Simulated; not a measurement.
**GeNHO+ (doublet): one geometry, many settings**

What do other methods and options give for GeNHO+ (doublet) at this geometry, and how long do they take?

Computed with an electronic-structure code, Gaussian basis. Level: the settings change from run to run.

13 further runs of the same task are left out: 3 that didn't finish, 10 set aside as unsound or not needed. Runs told in other sessions of the task aren't counted.

### 1 The geometry

The geometry is a PBE0/def2-TZVP stationary point (not a proven minimum) of the parent state, kept for this charge and spin. No spin-orbit coupling is included. The filled d shell of Ge may be among the frozen orbitals whatever the setting's name suggests.

4 atoms, charge 1, spin multiplicity 2.

Atoms are counted from 1 here; the program's logs count them from 0.

Bond lengths: Ge1–O2 1.893 Å, Ge1–H4 1.590 Å, O2–N3 1.176 Å. Angles: O2–Ge1–H4 85.1°, Ge1–O2–N3 171.0°.

### 2 CCSD on ROHF/6-31G*

in.yaml

```yaml
crystal:
  periodic: [false, false, false]
  atoms:
    - {symbol: Ge, position_ang: [0.000000, -0.034402, 0.705336]}
    - {symbol: O, position_ang: [0.000000, 0.083408, -1.183652]}
    - {symbol: N, position_ang: [0.000000, -0.028781, -2.354015]}
    - {symbol: H, position_ang: [0.000000, 1.555244, 0.668777]}
basis:
  gaussian: {orbitals: "6-31G*"}
total_charge: 1
magnetization: {spin_polarized: false, initial_magnetization: 1}
correlation: {method: ccsd, electrons: outside_noble_gas}
scf: {lower_state_search: off}
output: {forces: true}
```

Run with:

```
$ dft run in.yaml --threads 1 --pin off --events-out ev --progress --plain --max-ram 2393MiB
```

Log, shortened:

```text
Functional definition: HF
  name "HF"
  cite "Fock, Z. Phys. 61, 126 (1930) doi:10.1007/BF01340294"
  parent pbe
[...]
607 factors; integrals over basis functions are off by at most 7.0e-4 eV
[...]
mean field -59989.42589789 eV, -2204.5707394541 hartree, gradient 1.8e-6 eV, S^2 0.750000; 0 other end points of the search recorded, 0 dependent functions left out
16 core orbitals not correlated: weight in the atoms' cores, before any rotation towards them, 0.906 or more for the frozen orbitals, at most 0.117 for the correlated occupied ones
reference -59989.42589789 eV, -2204.5707394541 hartree; 8, 7 occupied and 43, 44 virtual orbitals, 607 factors
second order -10.13490975 eV of doubles, -0.10353796 eV of singles
cycle   1  -10.24397664 eV  change   -3.6e-3 eV  update   1.3e-1
[...]
cycle  21  -10.93347142 eV  change    8.9e-8 eV  update   8.8e-8
[...]
Total energy: -60000.35936931 eV, -2204.9725371178 hartree
Atom 0 at     0.000000    -0.034402     0.705336 Å, force     0.000000    -0.332395     2.912241 eV/Å
Atom 1 at     0.000000     0.083408    -1.183652 Å, force     0.000000     0.272708    -2.633325 eV/Å
Atom 2 at     0.000000    -0.028781    -2.354015 Å, force    -0.000000    -0.050739    -0.245994 eV/Å
Atom 3 at     0.000000     1.555244     0.668777 Å, force     0.000000     0.110427    -0.032922 eV/Å
Dipole moment:    -0.000000     0.086246    -0.068833 e Å
Checks for a lower state left out: starts, cluster_reference, orbital_swaps, neighbouring_geometries, increment
```

Wall time 11 s (1 thread of Arm Neoverse V1, shared host).

From the report: correlation -10.9335 eV; T1 0.032; largest double amplitude 0.09.

### 3 BCCD(T) on UHF/6-31G

in.yaml

```yaml
crystal:
  periodic: [false, false, false]
  atoms:
    - {symbol: Ge, position_ang: [0.000000, -0.034402, 0.705336]}
    - {symbol: O, position_ang: [0.000000, 0.083408, -1.183652]}
    - {symbol: N, position_ang: [0.000000, -0.028781, -2.354015]}
    - {symbol: H, position_ang: [0.000000, 1.555244, 0.668777]}
basis:
  gaussian: {orbitals: 6-31G}
total_charge: 1
magnetization: {spin_polarized: true, initial_magnetization: 1}
correlation: {method: bccd_t, electrons: outside_noble_gas, diis_vectors: 4}
accuracy: high
output: {forces: true}
```

Launched as before.

Log, shortened:

```text
Functional definition: HF
  name "HF"
  cite "Fock, Z. Phys. 61, 126 (1930) doi:10.1007/BF01340294"
  parent pbe
[...]
889 factors; integrals over basis functions are off by at most 4.3e-9 eV
[...]
mean field -59986.74331750 eV, -2204.4721564429 hartree, gradient 2.1e-8 eV, S^2 0.871319; 18 other end points of the search recorded, 0 dependent functions left out
determinant -59986.74331750 eV, -2204.4721564429 hartree, with singles and doubles -59994.10872066 eV, -2204.7428300169 hartree
determinant -59986.40539745 eV, -2204.4597381104 hartree, with singles and doubles -59993.68681704 eV, -2204.7273253449 hartree
determinant -59985.22168622 eV, -2204.4162375251 hartree, with singles and doubles -59992.35295290 eV, -2204.6783067418 hartree
determinant -59985.10211815 eV, -2204.4118434796 hartree, with singles and doubles -59992.08530318 eV, -2204.6684707961 hartree
[...]
reference -59986.74331750 eV, -2204.4721564429 hartree; 8, 7 occupied and 25, 26 virtual orbitals, 889 factors
second order -6.64395888 eV of doubles, -0.00000000 eV of singles
cycle   1  -7.29458708 eV  change    8.0e-2 eV  update   2.7e-2
[...]
cycle  34  -7.30977455 eV  change  -9.0e-10 eV  update   1.0e-9
perturbative correction -0.33432543 eV, -0.0122862330 hartree
[...]
Total energy: -59994.38741747 eV, -2204.7530719358 hartree
Atom 0 at     0.000000    -0.034402     0.705336 Å, force     0.000000    -0.545762     2.779789 eV/Å
Atom 1 at     0.000000     0.083408    -1.183652 Å, force    -0.000000     0.511504     1.115185 eV/Å
Atom 2 at     0.000000    -0.028781    -2.354015 Å, force    -0.000000    -0.334973    -3.854312 eV/Å
Atom 3 at     0.000000     1.555244     0.668777 Å, force    -0.000000     0.369231    -0.040662 eV/Å
Dipole moment:    -0.000000     0.052217    -0.044095 e Å
```

Wall time 40 s (1 thread of Arm Neoverse V1, shared host); peak memory 0.25 GiB.

From the report: ⟨S²⟩ of the determinant 0.871 (pure doublet: 0.75); correlation -7.6441 eV; largest double amplitude 0.10.

### 4 CCSD(T) on UHF/cc-pVDZ

Changes to in.yaml since step 3:

```diff
@@ -8,7 +8,5 @@
 basis:
-  gaussian: {orbitals: 6-31G}
+  gaussian: {orbitals: cc-pVDZ}
 total_charge: 1
 magnetization: {spin_polarized: true, initial_magnetization: 1}
-correlation: {method: bccd_t, electrons: outside_noble_gas, diis_vectors: 4}
-accuracy: high
-output: {forces: true}
+correlation: {method: ccsd_t, electrons: valence}
```

The command is unchanged.

Log, shortened:

```text
Functional definition: HF
  name "HF"
  cite "Fock, Z. Phys. 61, 126 (1930) doi:10.1007/BF01340294"
  parent pbe
[...]
639 factors; integrals over basis functions are off by at most 1.2e-3 eV
[...]
mean field -59997.02772065 eV, -2204.8501012878 hartree, gradient 4.1e-6 eV, S^2 0.829526; 19 other end points of the search recorded, 0 dependent functions left out
determinant -59997.02772065 eV, -2204.8501012878 hartree, with singles and doubles -60008.51021707 eV, -2205.2720752483 hartree
determinant -59996.67986224 eV, -2204.8373177271 hartree, with singles and doubles -60008.07242310 eV, -2205.2559866165 hartree
determinant -59995.47825223 eV, -2204.7931593738 hartree, with singles and doubles -60006.62128867 eV, -2205.2026584097 hartree
determinant -59995.33489596 eV, -2204.7878911281 hartree, with singles and doubles -60006.30270017 eV, -2205.1909504983 hartree
[...]
determinant -59994.74677852 eV, -2204.7662782105 hartree, with singles and doubles -60005.88635591 eV, -2205.1756501292 hartree
determinant -59994.48641337 eV, -2204.7567099680 hartree, with singles and doubles -60005.47479961 eV, -2205.1605257140 hartree
determinant -59997.02772065 eV, -2204.8501012878 hartree, with singles and doubles -60008.51959034 eV, -2205.2724197094 hartree
determinant -59996.67986224 eV, -2204.8373177271 hartree, with singles and doubles -60008.07320723 eV, -2205.2560154330 hartree
11 core orbitals not correlated: weight in the atoms' cores, before any rotation towards them, 1.000 or more for the frozen orbitals, at most 0.000 for the correlated occupied ones
reference -59997.02772065 eV, -2204.8501012878 hartree; 13, 12 occupied and 36, 37 virtual orbitals, 639 factors
second order -10.57214347 eV of doubles, -0.00000000 eV of singles
cycle   1  -11.49186662 eV  change    3.1e-6 eV  update   2.4e-6
perturbative correction -0.43120471 eV, -0.0158464806 hartree
Total energy: -60008.95079198 eV, -2205.2882660774 hartree
```

Run time: 53 s. Hardware: 1 thread of Arm Neoverse V1, shared host.

From the report: ⟨S²⟩ of the determinant 0.830 (pure doublet: 0.75); correlation -11.9231 eV; T1 0.027; largest double amplitude 0.09.

### 5 CISD/cc-pVDZ

Changes to in.yaml since step 4:

```diff
@@ -10,3 +10,3 @@
 total_charge: 1
-magnetization: {spin_polarized: true, initial_magnetization: 1}
-correlation: {method: ccsd_t, electrons: valence}
+magnetization: {spin_polarized: false, initial_magnetization: 1}
+correlation: {active_space: {ras: {orbitals: [12, 1, 36], electrons: 25, max_holes: 2, max_particles: 2}, fixed_orbitals: true}}
```

Same command.

Log:

```text
Functional definition: HF
  name "HF"
  cite "Fock, Z. Phys. 61, 126 (1930) doi:10.1007/BF01340294"
  parent pbe
  exchange = exact_x
  correlation = 0
639 factors; integrals over basis functions are off by at most 1.2e-3 eV
mean field evaluation 1: about -59983.3490 eV, gradient 5.6e1 eV
mean field evaluation 2: about -59983.4532 eV, gradient 5.6e1 eV
mean field evaluation 4: about -59994.7609 eV, gradient 1.5e1 eV
mean field evaluation 8: about -59996.8263 eV, gradient 1.4e0 eV
mean field evaluation 16: about -59996.8449 eV, gradient 6.4e-6 eV
mean field evaluation 32: about -59996.8404 eV, gradient 2.5e-1 eV
mean field evaluation 64: about -59985.4206 eV, gradient 3.5e1 eV
mean field evaluation 96: about -59996.7476 eV, gradient 4.7e0 eV
mean field -59996.84491713 eV, -2204.8433833825 hartree, gradient 6.0e-6 eV, S^2 0.750000; 7 other end points of the search recorded, 0 dependent functions left out
reference -59996.84491713 eV, -2204.8433833825 hartree; 24, 23 occupied and 36, 37 virtual orbitals, 639 factors
state -60007.22705621 eV, -2205.2249199565 hartree
Total energy: -60007.22705621 eV, -2205.2249199565 hartree
```

It took 74 s on 1 thread of Arm Neoverse V1, shared host; peak memory 0.31 GiB.

From the report: 245,085 determinants.

### 6 All runs side by side

| level | correlated | functions | energy (eV) | time |
| --- | --- | --- | --- | --- |
| CCSD on ROHF/6-31G* | outside noble gas | 67 | -60000.3594 | 11 s |
| BCCD(T) on UHF/6-31G | outside noble gas | 49 | -59994.3874 | 40 s |
| CCSD(T) on UHF/cc-pVDZ | valence | 60 | -60008.9508 | 53 s |
| CISD/cc-pVDZ | valence | 60 | -60007.2271 | 74 s |

### 7 What came out

```
quantity                      value
    runs                          4
quickest  CCSD on ROHF/6-31G*, 11 s
 slowest         CISD/cc-pVDZ, 74 s
```

Total energies in different bases, with other cores or another treatment of relativity can't be set against each other. «valence» and «outside noble gas» are the program's key words; the logs give how many orbitals each freezes, and for Ga to Kr the 3d shell needn't follow the word's plain sense. CISD/cc-pVDZ took 7 times as long as CCSD on ROHF/6-31G*; the jobs differ in more than the method.
